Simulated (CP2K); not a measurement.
# IBr (iodine monobromide) at PBE0/TZV2P-MOLOPT-PBE0-GTH (core potential)

What is the vertical singlet–triplet gap of IBr (iodine monobromide) at PBE0/TZV2P-MOLOPT-PBE0-GTH (core potential)? 

Program for the calculation: CP2K 2026.2.

18 further runs of the same task are left out: 13 that didn't finish, 5 set aside as unsound or not needed.

**Measured values to compare with.**

NIST CCCBDB quotes, for the gas: dipole moment 0.74 D.

The results are compared with them further down.

### Step 1. The system as given

IBr: 2 atoms, total charge 0, spin state singlet. As SMILES, `BrI`. Geometry: relaxed at PBE0-D4/def2-TZVP.

Bond lengths: Br1–I2 2.464 Å.

### Step 2. A single-point energy at PBE0/TZV2P-MOLOPT-PBE0-GTH (core potential)

Input file run.inp:

```
&GLOBAL
  PROJECT_NAME run
  RUN_TYPE ENERGY
  PRINT_LEVEL MEDIUM
&END GLOBAL

&FORCE_EVAL
  METHOD Quickstep
  &DFT
    BASIS_SET_FILE_NAME BASIS_MOLOPT_UZH
    BASIS_SET_FILE_NAME BASIS_ADMM_UZH
    POTENTIAL_FILE_NAME POTENTIAL_UZH
    &QS
      METHOD GPW
      EPS_DEFAULT 1.0E-10
    &END QS
    &MGRID
      CUTOFF 400
      REL_CUTOFF 50
      NGRIDS 4
    &END MGRID
    &POISSON
      PERIODIC NONE
      POISSON_SOLVER MULTIPOLE
    &END POISSON
    &SCF
      SCF_GUESS ATOMIC
      EPS_SCF 1.0E-06
      MAX_SCF 30
      &OT
        MINIMIZER DIIS
        PRECONDITIONER FULL_SINGLE_INVERSE
      &END OT
      &OUTER_SCF
        EPS_SCF 1.0E-06
        MAX_SCF 5
      &END OUTER_SCF
    &END SCF
    &XC
      &XC_FUNCTIONAL
        &PBE
          SCALE_X 0.75
          SCALE_C 1.0
        &END PBE
      &END XC_FUNCTIONAL
      &HF
        FRACTION 0.25
        &SCREENING
          EPS_SCHWARZ 1.0E-09
        &END SCREENING
        &MEMORY
          MAX_MEMORY 1050
        &END MEMORY
      &END HF
    &END XC
    &AUXILIARY_DENSITY_MATRIX_METHOD
      ADMM_TYPE ADMMS
      EXCH_CORRECTION_FUNC PBEX
    &END AUXILIARY_DENSITY_MATRIX_METHOD
    &PRINT
      &MOMENTS
        PERIODIC F
        REFERENCE COM
        MAX_MOMENT 1
      &END MOMENTS
      &MO_CUBES
        NLUMO 5
        NHOMO -1
        WRITE_CUBE F
      &END MO_CUBES
      &HIRSHFELD OFF
      &END HIRSHFELD
    &END PRINT
  &END DFT
  &SUBSYS
    &CELL
      ABC 7 7 9.5
      PERIODIC NONE
    &END CELL
    &COORD
      Br     0.000000     0.000000    -0.002890
      I      0.000000     0.000000     2.460860
    &END COORD
    &TOPOLOGY
      &CENTER_COORDINATES
      &END CENTER_COORDINATES
    &END TOPOLOGY
    &KIND Br
      BASIS_SET ORB TZV2P-MOLOPT-PBE0-GTH-q7
      BASIS_SET AUX_FIT admm-tzp-q7
      POTENTIAL GTH-PBE0-q7
    &END KIND
    &KIND I
      BASIS_SET ORB TZV2P-MOLOPT-PBE0-GTH-q7
      BASIS_SET AUX_FIT admm-tzp-q7
      POTENTIAL GTH-PBE0-q7
    &END KIND
  &END SUBSYS
&END FORCE_EVAL
```

Run with:

```
$ OMP_NUM_THREADS=1 cp2k.psmp -i run.inp > run.out 2>&1
```

What it wrote:

```text
CP2K| version string:                                       CP2K version 2026.2
[...]
 GLOBAL| Method name                                                        CP2K
[...]
 GLOBAL| Run type                                                         ENERGY
[...]
 DFT| Spin restricted Kohn-Sham (RKS) calculation                            RKS
 DFT| Multiplicity                                                             1
[...]
 DFT| Charge                                                                   0
[...]
 FUNCTIONAL| PBE:
 QS| Method:                                                                 GPW
[...]
 QS| Density cutoff [a.u.]:                                                200.0
[...]
 QS| Relative density cutoff [a.u.]:                                        25.0
[...]
                             - Atoms:                                          2
[...]
                             - Spherical basis functions:                     58
[...]
 Number of electrons:                                                         14
[...]
     1 OT DIIS     0.80E-01    2.5     0.09456255       -24.6346358200 -2.46E+01
[...]
    23 OT DIIS     0.80E-01    2.1     0.00000074       -24.9739851008 -5.86E-11
  *** SCF run converged in    23 steps ***
[...]
  Overlap energy of the core charge distribution:               0.00000000344875
  Self energy of the core charge distribution:                -53.10728783766742
  Core Hamiltonian energy:                                     11.20415213242414
  Hartree energy:                                              21.76241390287612
  Exchange-correlation energy:                                 -3.74322449085508
  Hartree-Fock Exchange energy:                                -1.09003881107307
  Total energy:                                               -24.97398510084658
[...]
                     Mulliken Population Analysis
 #  Atom  Element  Kind  Atomic population                           Net charge
       1     Br       1          7.131954                             -0.131954
       2     I        2          6.868046                              0.131954
 # Total charge                             14.000000                  0.000000
[...]
  Dipole moment [Debye]
    X= -0.5068963E-05 Y=  0.6489125E-05 Z=  0.5538377E+00  Total=      0.5538377
[...]
 HOMO - LUMO gap [eV] :    3.930933
 ENERGY| Total FORCE_EVAL ( QS ) energy [hartree]            -24.973985100846583
[...]
```

Run time: 50 s. Hardware: 1 thread of Arm Neoverse N1, shared host; peak memory 0.55 GiB.

### Step 3. The triplet, same level

Input file molecule.xyz:

```xyz
2

Br     0.000000     0.000000    -0.002890
I      0.000000     0.000000     2.460860
```

Input file run.inp:

```
&GLOBAL
   PROJECT_NAME run
   RUN_TYPE ENERGY
   PRINT_LEVEL MEDIUM
&END GLOBAL

&FORCE_EVAL
   METHOD Quickstep
   &DFT
      BASIS_SET_FILE_NAME BASIS_MOLOPT_UZH
      BASIS_SET_FILE_NAME BASIS_ADMM_UZH
      POTENTIAL_FILE_NAME POTENTIAL_UZH
      MULTIPLICITY 3
      UNRESTRICTED_KOHN_SHAM T
      &QS
         METHOD GPW
         EPS_DEFAULT 1.0E-10
      &END QS
      &MGRID
         CUTOFF 400
         REL_CUTOFF 50
         NGRIDS 4
      &END MGRID
      &POISSON
         PERIODIC NONE
         POISSON_SOLVER MULTIPOLE
      &END POISSON
      &SCF
         SCF_GUESS ATOMIC
         EPS_SCF 1.0E-06
         MAX_SCF 50
         &OT
            MINIMIZER DIIS
            PRECONDITIONER FULL_ALL
         &END OT
         &OUTER_SCF
            EPS_SCF 1.0E-06
            MAX_SCF 10
         &END OUTER_SCF
      &END SCF
      &XC
         &XC_FUNCTIONAL
            &PBE
               SCALE_X 0.75
               SCALE_C 1.0
            &END PBE
         &END XC_FUNCTIONAL
         &HF
            FRACTION 0.25
            &SCREENING
               EPS_SCHWARZ 1.0E-09
            &END SCREENING
            &MEMORY
               MAX_MEMORY 1050
            &END MEMORY
         &END HF
      &END XC
      &AUXILIARY_DENSITY_MATRIX_METHOD
         ADMM_TYPE ADMMS
         EXCH_CORRECTION_FUNC PBEX
      &END AUXILIARY_DENSITY_MATRIX_METHOD
      &PRINT
         &MOMENTS
            PERIODIC F
            REFERENCE COM
            MAX_MOMENT 1
         &END MOMENTS
         &MO_CUBES
            NLUMO 3
            NHOMO -1
            WRITE_CUBE F
         &END MO_CUBES
         &HIRSHFELD OFF
         &END HIRSHFELD
      &END PRINT
   &END DFT
   &SUBSYS
      &CELL
         ABC 7 7 9.5
         PERIODIC NONE
      &END CELL
      &TOPOLOGY
         COORD_FILE_NAME molecule.xyz
         COORD_FILE_FORMAT XYZ
         &CENTER_COORDINATES
         &END CENTER_COORDINATES
      &END TOPOLOGY
      &KIND Br
         BASIS_SET ORB TZV2P-MOLOPT-PBE0-GTH-q7
         BASIS_SET AUX_FIT admm-tzp-q7
         POTENTIAL GTH-PBE0-q7
      &END KIND
      &KIND I
         BASIS_SET ORB TZV2P-MOLOPT-PBE0-GTH-q7
         BASIS_SET AUX_FIT admm-tzp-q7
         POTENTIAL GTH-PBE0-q7
      &END KIND
   &END SUBSYS
&END FORCE_EVAL
```

Run with:

```
$ OMP_NUM_THREADS=1 cp2k.psmp -i run.inp -o run.out
```

What it wrote:

```text
CP2K| version string:                                       CP2K version 2026.2
[...]
 GLOBAL| Method name                                                        CP2K
[...]
 GLOBAL| Run type                                                         ENERGY
[...]
 DFT| Spin unrestricted (spin-polarized) Kohn-Sham calculation               UKS
 DFT| Multiplicity                                                             3
[...]
 DFT| Charge                                                                   0
[...]
 FUNCTIONAL| PBE:
 QS| Method:                                                                 GPW
[...]
 QS| Density cutoff [a.u.]:                                                200.0
[...]
 QS| Relative density cutoff [a.u.]:                                        25.0
[...]
                             - Atoms:                                          2
[...]
                             - Spherical basis functions:                     58
[...]
 Number of electrons:                                                          8
[...]
     1 OT DIIS     0.15E+00    6.2     0.04475268       -24.5769367425 -2.46E+01
[...]
    25 OT DIIS     0.15E+00    5.8     0.00000097       -24.9067603428 -1.63E-08
  *** SCF run converged in    25 steps ***
[...]
  Overlap energy of the core charge distribution:               0.00000000344875
  Self energy of the core charge distribution:                -53.10728783766742
  Core Hamiltonian energy:                                     11.34860320395734
  Hartree energy:                                              21.69560979980104
  Exchange-correlation energy:                                 -3.75289713900450
  Hartree-Fock Exchange energy:                                -1.09078837336759
  Total energy:                                               -24.90676034283238
[...]
                     Mulliken Population Analysis
 #  Atom  Element  Kind  Atomic population (alpha,beta) Net charge  Spin moment
       1     Br       1         3.952864     3.150764    -0.103628     0.802100
       2     I        2         4.047136     2.849236     0.103628     1.197899
 # Total charge and spin        8.000000     6.000000     0.000000     2.000000
[...]
  Dipole moment [Debye]
    X=  0.3786994E-05 Y= -0.2774067E-05 Z=  0.7000044E+00  Total=      0.7000044
[...]
 HOMO - LUMO gap [eV] :    1.892191
 ENERGY| Total FORCE_EVAL ( QS ) energy [hartree]            -24.906760342832381
[...]
```

It took 17 min on 1 thread of Arm Neoverse N1, shared host; peak memory 0.71 GiB.

### Step 4. Outcome

Level: PBE0/TZV2P-MOLOPT-PBE0-GTH (core potential).

| quantity | value |
| --- | --- |
| singlet: total energy | -24.97399 Eh |
| singlet: dipole moment | 0.55 D |
| singlet: HOMO energy | -7.47 eV |
| singlet: LUMO energy | -3.54 eV |
| singlet: HOMO–LUMO gap | 3.93 eV |
| triplet: total energy | -24.90676 Eh |
| triplet: dipole moment | 0.70 D |
| triplet: HOMO energy (highest over α and β) | -5.65 eV |
| triplet: LUMO energy (lowest over α and β) | -5.37 eV |
| triplet: ⟨S²⟩ | 2.005 |
| vertical energy of the triplet above the singlet | 1.829 eV |

**Reading.** At this shape the triplet lies 1.83 eV (176 kJ/mol) above the singlet. At PBE0/TZV2P-MOLOPT-PBE0-GTH: Experiment gives 0.74 D for the dipole moment (NIST CCCBDB), so the computed value is 0.19 D (25 %) too low.
